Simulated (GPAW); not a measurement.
Runs of GPAW 26.7.0 on MgAl2Si2. Symmetry: P-3m1, No. 164, trigonal system. Conventional cell: a = 4.083 Å, b = 4.083 Å, c = 6.679 Å, α = 90.00°, β = 90.00°, γ = 120.00°. Si (site symmetry 3m) is surrounded by 4 Al at 2.49 to 2.61 Å and 3 Mg at 2.86 Å. Al (site symmetry 3m) has 4 Si at 2.49 to 2.61 Å as nearest neighbours. Mg (site symmetry -3m) has 6 Si at 2.86 Å as nearest neighbours. The cell comes from a database or a generator and needn't be the stable form of this composition.

```csv
task,level,potentials or basis,cell,k mesh,optimizer,fmax,max steps,convergence,band path,gap on the mesh (eV),pressure (GPa),relaxed volume (Å³/atom),largest force (eV/Å)
relaxation of cell and atoms,PBEsol+D3(BJ),"PAW data sets generated in the run's folder for this functional, pw",relaxed,5 × 5 × 3,BFGS,0.02 eV/Å,60,density=1e-05 forces=0.0001,-,none,-0.2,18.19,0.02
relaxation of cell and atoms,PBEsol+D4,"PAW data sets generated in the run's folder for this functional, pw",relaxed,5 × 5 × 3,BFGS,0.02 eV/Å,60,density=1e-05 forces=0.0001,-,none,-0.1,(a),0.01
relaxation of cell and atoms,PBEsol,"PAW data sets generated in the run's folder for this functional, pw",relaxed,5 × 5 × 3,BFGS,0.02 eV/Å,60,density=1e-05 forces=0.0001,-,none,0.0,18.84,0.02
relaxation of cell and atoms,PBEsol+D3,"PAW data sets generated in the run's folder for this functional, pw",relaxed,5 × 5 × 3,BFGS,0.02 eV/Å,60,density=1e-05 forces=0.0001,-,none,-0.1,18.57,0.02
band structure,LDA,"the program's PAW data sets (release 1.2.1) made for this functional, pw",as given,6 × 6 × 4,-,-,-,-,"GMKGALHA,LM,KH",-,-3.0,-,(c)
single point,PBEsol,"PAW data sets generated in the run's folder for this functional, pw",as given,8 × 8 × 4,-,-,-,-,-,none,-1.4,-,0.07
relaxation of cell and atoms,PBEsol+D3(BJ)+ATM,"PAW data sets generated in the run's folder for this functional, pw",relaxed,5 × 5 × 3,BFGS,0.02 eV/Å,60,density=1e-05 forces=0.0001,-,none,-0.1,(b),0.01
band structure,PBEsol,"PAW data sets generated in the run's folder for this functional, pw",as given,6 × 6 × 4,-,-,-,-,"GMKGALHA,LM,KH",-,-1.4,-,0.03
```

Alike in all rows: no spin polarisation; cutoff (eV) 800; smearing fermi-dirac 0.05 eV.

**Question.** Estimate the missing entries.

**Answer.** (a) 18.47; (b) 18.27; (c) 0.04.

Caveats: the real-space grid changes only in steps as the cell moves (some runs); pairwise dispersion overbinds metals, which lowers pressure and volume (some runs).

A k mesh can miss the band edges.

A gap of «none» marks a metal or a gap under the smearing width.

Not every run made on this cell is shown here.

Cost: 8 timed runs behind this (inputs of 5 atoms) took 62 s to 7.9 min of wall time each (median 3.8 min), on one thread of Arm Neoverse V2. For example: PBEsol single point, 62 s; LDA band structure, 2.3 min; PBEsol band structure, 2.3 min; PBEsol+D3 cell relaxation, 4.1 min; PBEsol+D3(BJ) cell relaxation, 4.4 min; PBEsol+D4 cell relaxation, 7.9 min. Each time covers all that its run computed. The hosts were shared with other jobs, which can slow a run.
